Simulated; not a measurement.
# CH₄ClFSi: single points with varied inputs, part 2 of 2

Gaussian basis; the settings change from run to run.

### Step 7. B97M-V/cc-pVDZ

Contents of in.yaml:

```yaml
crystal:
  periodic: [false, false, false]
  atoms:
    - {symbol: F, position_ang: [-1.528584, 1.142258, 0.105507]}
    - {symbol: C, position_ang: [-0.444539, 0.616034, -0.544688]}
    - {symbol: Si, position_ang: [0.550183, -0.528345, 0.612794]}
    - {symbol: Cl, position_ang: [-1.003401, -0.329099, -1.947587]}
    - {symbol: H, position_ang: [0.133401, 1.446370, -0.956159]}
    - {symbol: H, position_ang: [0.988580, 0.260604, 1.792120]}
    - {symbol: H, position_ang: [1.727909, -1.020387, -0.141208]}
    - {symbol: H, position_ang: [-0.331349, -1.644735, 1.023422]}
basis:
  gaussian: {orbitals: cc-pVDZ}
hamiltonian: {xc: {name: B97M-V}}
```

Started as:

```console
dft run in.yaml --threads 2 --pin off --events-out ev --progress --plain --max-ram 4352MiB
```

Standard output:

```text
Functional definition: B97M-V
  name "B97M-V"
  cite "Mardirossian & Head-Gordon, J. Chem. Phys. 142, 074111 (2015) doi:10.1063/1.4907719"
  cite "Becke, J. Chem. Phys. 107, 8554 (1997) doi:10.1063/1.475007"
  cite "Vydrov & Van Voorhis, J. Chem. Phys. 133, 244103 (2010) doi:10.1063/1.3521275"
  # Of w^i u^j: cxij and so on, Table III.
  parameter cx00 = 1.000
  parameter cx01 = 1.308
  parameter cx02 = 1.901
  parameter cx10 = 0.416
  parameter cx11 = 3.070
  parameter css00 = 1.000
  parameter css02 = -1.855
  parameter css10 = -5.668
  parameter css32 = -20.497
  parameter css42 = -20.364
  parameter cos00 = 1.000
  parameter cos01 = 1.573
  parameter cos03 = -6.298
  parameter cos10 = 2.535
  parameter cos32 = -6.427
  parameter b = 6.0
  parameter c = 0.01
  gx(w, u) = cx00 + cx01*u + cx02*u^2 + (cx10 + cx11*u)*w
  gss(w, u) = css00 + css02*u^2 + css10*w + (css32*w^3 + css42*w^4)*u^2
  gos(w, u) = cos00 + cos01*u + cos03*u^3 + cos10*w + cos32*w^3*u^2
  exchange = spin_sum(e_x_unif_s*gx(b97_w, b97_u_x))
  correlation = spin_sum(e_c_pw_mod_same_spin*gss(b97_w, b97_u_same))
      + integral(e_c_pw_mod_opposite_spin*gos(b97_w_opposite, b97_u_opposite)) + vv10(b, c)
1050 factors; their error is unknown
mean field evaluation 1: about -24211.4835 eV, gradient 2.3e1 eV
mean field evaluation 2: about -24210.8519 eV, gradient 2.9e1 eV
mean field evaluation 4: about -24212.7161 eV, gradient 7.7e-1 eV
mean field evaluation 8: about -24212.6787 eV, gradient 1.2e-1 eV
mean field evaluation 16: about -24212.6788 eV, gradient 2.3e-5 eV
mean field -24212.67877908 eV, -889.7995331879 hartree, gradient 2.3e-5 eV, S^2 0.000000; 0 other end points of the search recorded, 0 dependent functions left out
reference -24212.67882406 eV, -889.7995348410 hartree; 25, 25 occupied and 59, 59 virtual orbitals, 1050 factors
Total energy: -24212.67882406 eV, -889.7995348410 hartree
```

It took 3.7 s on 2 threads of AMD EPYC 7B13, shared host.

### Step 8. wB97/def2-TZVPP

Edit in.yaml of step 7 so:

```diff
@@ -12,3 +12,4 @@
 basis:
-  gaussian: {orbitals: cc-pVDZ}
-hamiltonian: {xc: {name: B97M-V}}
+  gaussian: {orbitals: def2-TZVPP}
+hamiltonian: {xc: {name: wB97}}
+output: {forces: true}
```

Same command.

Standard output:

```text
Functional definition: wB97
  name "wB97"
  cite "Chai & Head-Gordon, J. Chem. Phys. 128, 084106 (2008) doi:10.1063/1.2834918"
  cite "Becke, J. Chem. Phys. 107, 8554 (1997) doi:10.1063/1.475007"
  parameter omega = 0.4/bohr
  parameter cx1 = 1.13116
  parameter cx2 = -2.74915
  parameter cx3 = 12.0900
  parameter cx4 = -5.71642
  parameter css1 = -2.55352
  parameter css2 = 11.8926
  parameter css3 = -26.9452
  parameter css4 = 17.0927
  parameter cos1 = 3.99051
  parameter cos2 = -17.0066
  parameter cos3 = 1.07292
  parameter cos4 = 8.88211
  # The coefficients of nought are those of the uniform gas.
  exchange = spin_sum(e_x_unif_sr(omega)*poly(b97_u_x, 1, cx1, cx2, cx3, cx4)) + exact_x_lr(omega)
  correlation = spin_sum(e_c_pw_same_spin*poly(b97_u_same, 1, css1, css2, css3, css4))
      + integral(e_c_pw_opposite_spin*poly(b97_u_opposite, 1, cos1, cos2, cos3, cos4))
1154 factors; their error is unknown
333 factors; integrals over basis functions are off by at most 2.8e-5 eV
mean field evaluation 1: about -24219.2057 eV, gradient 2.5e1 eV
mean field evaluation 2: about -24219.6006 eV, gradient 2.5e1 eV
mean field evaluation 4: about -24220.3731 eV, gradient 8.0e-1 eV
mean field evaluation 8: about -24220.3407 eV, gradient 3.3e-1 eV
mean field evaluation 16: about -24220.3409 eV, gradient 2.3e-5 eV
mean field -24220.34085418 eV, -890.0811092545 hartree, gradient 2.4e-5 eV, S^2 0.000000; 0 other end points of the search recorded, 0 dependent functions left out
the calculation of the forces begins
reference -24220.34084408 eV, -890.0811088833 hartree; 25, 25 occupied and 177, 177 virtual orbitals, 1154 factors
Total energy: -24220.34084408 eV, -890.0811088833 hartree
Atom 0 at    -1.528584     1.142258     0.105507 Å, force    -0.339361     0.143227     0.202851 eV/Å
Atom 1 at    -0.444539     0.616034    -0.544688 Å, force     0.342121    -0.278093    -0.362163 eV/Å
Atom 2 at     0.550183    -0.528345     0.612794 Å, force     0.036919    -0.025217     0.078896 eV/Å
Atom 3 at    -1.003401    -0.329099    -1.947587 Å, force     0.027128     0.103849     0.139565 eV/Å
Atom 4 at     0.133401     1.446370    -0.956159 Å, force    -0.009160     0.008347     0.008272 eV/Å
Atom 5 at     0.988580     0.260604     1.792120 Å, force    -0.031946    -0.039615    -0.070939 eV/Å
Atom 6 at     1.727909    -1.020387    -0.141208 Å, force    -0.065187     0.026764     0.031398 eV/Å
Atom 7 at    -0.331349    -1.644735     1.023422 Å, force     0.039485     0.060738    -0.027881 eV/Å
Dipole moment:     0.365553     0.030480     0.118345 e Å
```

Wall time 7 s (2 threads of AMD EPYC 7B13, shared host); peak memory 0.36 GiB.

Largest force 0.571 eV/Å, dipole 1.85 D.

### Step 9. rPW86-PBE/aug-cc-pVDZ

Set apart from the defaults: charge +1, multiplicity 2, atoms shaken by 0.03 Å.

Contents of in.yaml:

```yaml
crystal:
  periodic: [false, false, false]
  atoms:
    - {symbol: F, position_ang: [-1.507572, 1.186411, 0.111410]}
    - {symbol: C, position_ang: [-0.446245, 0.565777, -0.567950]}
    - {symbol: Si, position_ang: [0.520592, -0.491961, 0.602915]}
    - {symbol: Cl, position_ang: [-1.005865, -0.357368, -1.957718]}
    - {symbol: H, position_ang: [0.100463, 1.433577, -0.932690]}
    - {symbol: H, position_ang: [0.971382, 0.215117, 1.814470]}
    - {symbol: H, position_ang: [1.733869, -1.024822, -0.164058]}
    - {symbol: H, position_ang: [-0.298666, -1.607955, 1.060637]}
basis:
  gaussian: {orbitals: aug-cc-pVDZ}
total_charge: 1
magnetization: {spin_polarized: true, initial_magnetization: 1}
hamiltonian: {xc: {name: rPW86-PBE}}
output: {forces: true}
```

The command is unchanged.

Standard output:

```text
Functional definition: rPW86-PBE
  name "rPW86-PBE"
  cite "Murray, Lee & Langreth, J. Chem. Theory Comput. 5, 2754 (2009) doi:10.1021/ct900365q"
  cite "Perdew, Burke & Ernzerhof, Phys. Rev. Lett. 77, 3865 (1996) doi:10.1103/PhysRevLett.77.3865"
  parent pbe
  exchange = rpw86_x
  correlation = pbe_c
1334 factors; their error is unknown
mean field evaluation 1: about -24217.3313 eV, gradient 6.0e1 eV
mean field evaluation 2: about -24026.8496 eV, gradient 1.9e2 eV
mean field evaluation 4: about -24229.3159 eV, gradient 3.4e1 eV
mean field evaluation 8: about -24233.9561 eV, gradient 1.2e0 eV
mean field evaluation 16: about -24233.9142 eV, gradient 5.4e-3 eV
mean field evaluation 32: about -24231.1049 eV, gradient 1.3e1 eV
mean field -24233.91422588 eV, -890.5799214642 hartree, gradient 4.3e-6 eV, S^2 0.751288; 8 other end points of the search recorded, 0 dependent functions left out
the calculation of the forces begins
reference -24233.91435860 eV, -890.5799263414 hartree; 25, 24 occupied and 111, 112 virtual orbitals, 1334 factors
Total energy: -24233.91435860 eV, -890.5799263414 hartree
Atom 0 at    -1.507572     1.186411     0.111410 Å, force     0.412824    -0.861196    -0.070166 eV/Å
Atom 1 at    -0.446245     0.565777    -0.567950 Å, force    -3.167930     2.368830    -1.782203 eV/Å
Atom 2 at     0.520592    -0.491961     0.602915 Å, force     2.819101    -2.699576     1.989877 eV/Å
Atom 3 at    -1.005865    -0.357368    -1.957718 Å, force     0.071255    -0.021783     0.319216 eV/Å
Atom 4 at     0.100463     1.433577    -0.932690 Å, force     1.159225     0.403318    -0.357923 eV/Å
Atom 5 at     0.971382     0.215117     1.814470 Å, force    -0.108779     0.868397     0.149202 eV/Å
Atom 6 at     1.733869    -1.024822    -0.164058 Å, force    -0.521146     0.377370    -0.143403 eV/Å
Atom 7 at    -0.298666    -1.607955     1.060637 Å, force    -0.664549    -0.435361    -0.104600 eV/Å
Dipole moment:     0.380415     0.007014    -0.094455 e Å
```

Run time: 20 s. Hardware: 2 threads of AMD EPYC 7B13, shared host; peak memory 0.41 GiB.

Largest force 4.381 eV/Å, ⟨S²⟩ 0.751.

### Step 10. RPA/6-31G*

This run has atoms shaken by 0.15 Å, a point charge of 2.00 e beside it, correlated electrons set to outside_noble_gas.

Contents of in.yaml:

```yaml
crystal:
  periodic: [false, false, false]
  atoms:
    - {symbol: F, position_ang: [-1.522918, 1.126727, 0.096811]}
    - {symbol: C, position_ang: [-0.376642, 0.696615, -0.508803]}
    - {symbol: Si, position_ang: [0.885322, -0.561672, 0.657036]}
    - {symbol: Cl, position_ang: [-0.928476, -0.532948, -1.916450]}
    - {symbol: H, position_ang: [0.215185, 1.382975, -0.961762]}
    - {symbol: H, position_ang: [1.063613, 0.209222, 1.751969]}
    - {symbol: H, position_ang: [1.692208, -1.187539, -0.374014]}
    - {symbol: H, position_ang: [-0.303154, -1.510382, 1.040784]}
basis:
  gaussian: {orbitals: "6-31G*", point_charges: [{charge: 2.00, position_ang: [5.336, -0.388, 0.482]}]}
hamiltonian: {xc: {name: HF}}
correlation: {method: rpa, electrons: outside_noble_gas}
```

Same command.

Standard output:

```text
Functional definition: HF
  name "HF"
  cite "Fock, Z. Phys. 61, 126 (1930) doi:10.1007/BF01340294"
  parent pbe
  exchange = exact_x
  correlation = 0
728 factors; integrals over basis functions are off by at most 7.4e-4 eV
mean field evaluation 1: about -24159.5917 eV, gradient 2.6e1 eV
mean field evaluation 2: about -24159.6578 eV, gradient 2.6e1 eV
mean field evaluation 4: about -24161.5902 eV, gradient 2.8e0 eV
mean field evaluation 8: about -24161.6281 eV, gradient 2.5e-1 eV
mean field -24161.62839479 eV, -887.9234661686 hartree, gradient 8.2e-6 eV, S^2 0.000000; 0 other end points of the search recorded, 0 dependent functions left out
12 core orbitals not correlated: weight in the atoms' cores, before any rotation towards them, 1.000 or more for the frozen orbitals, at most 0.000 for the correlated occupied ones
reference -24161.62839479 eV, -887.9234661686 hartree; 13, 13 occupied and 51, 51 virtual orbitals, 728 factors
Total energy: -24177.64381684 eV, -888.5120220733 hartree
```

It took 0.65 s on 2 threads of AMD EPYC 7B13, shared host.

### Step 11. All runs side by side

```tsv
level	charge	multiplicity	geometry	functions	energy (eV)	time
SVWN5/def2-TZVP	0	1	scaled	160	-24119.761	0.75 s
PBE/6-31++G**	0	1	relaxed	108	-24205.005	3.1 s
revPBE/def2-mTZVP	-1	2	shaken, point charge	94	-24263.473	2.9 s
PBE0/aug-pcseg-2	0	1	shaken	284	-24209.763	43 s
r2SCAN50/6-31G*	0	1	relaxed	76	-24213.226	2.8 s
B97M-V/cc-pVDZ	0	1	relaxed	84	-24212.679	3.7 s
wB97/def2-TZVPP	0	1	relaxed	202	-24220.341	7 s
rPW86-PBE/aug-cc-pVDZ	1	2	shaken	136	-24233.914	20 s
RPA/6-31G*	0	1	shaken, point charge	76	-24177.644	0.65 s
```

### Step 12. Results

What follows sums up all 2 parts.

| quantity | value |
| --- | --- |
| runs | 9 |
| quickest | RPA/6-31G*, 0.65 s |
| slowest | PBE0/aug-pcseg-2, 43 s |
| spread of total energies, same state and geometry | 15.3 eV |
| dipole, same state and geometry | 1.85 to 2.07 D |

**Reading.** Run time spans a factor of 65, from RPA/6-31G* to PBE0/aug-pcseg-2. The jobs differ in tasks and options as well as level. Total energies at one charge and spin differ by 15 eV between levels, so only differences within one level mean anything. At the PBE0-D4/def2-TZVP geometry and in the same state, runs without warnings or point charges leave forces up to 0.64 eV/Å (r2SCAN50/6-31G*), against 4.1 eV/Å where the atoms were moved.
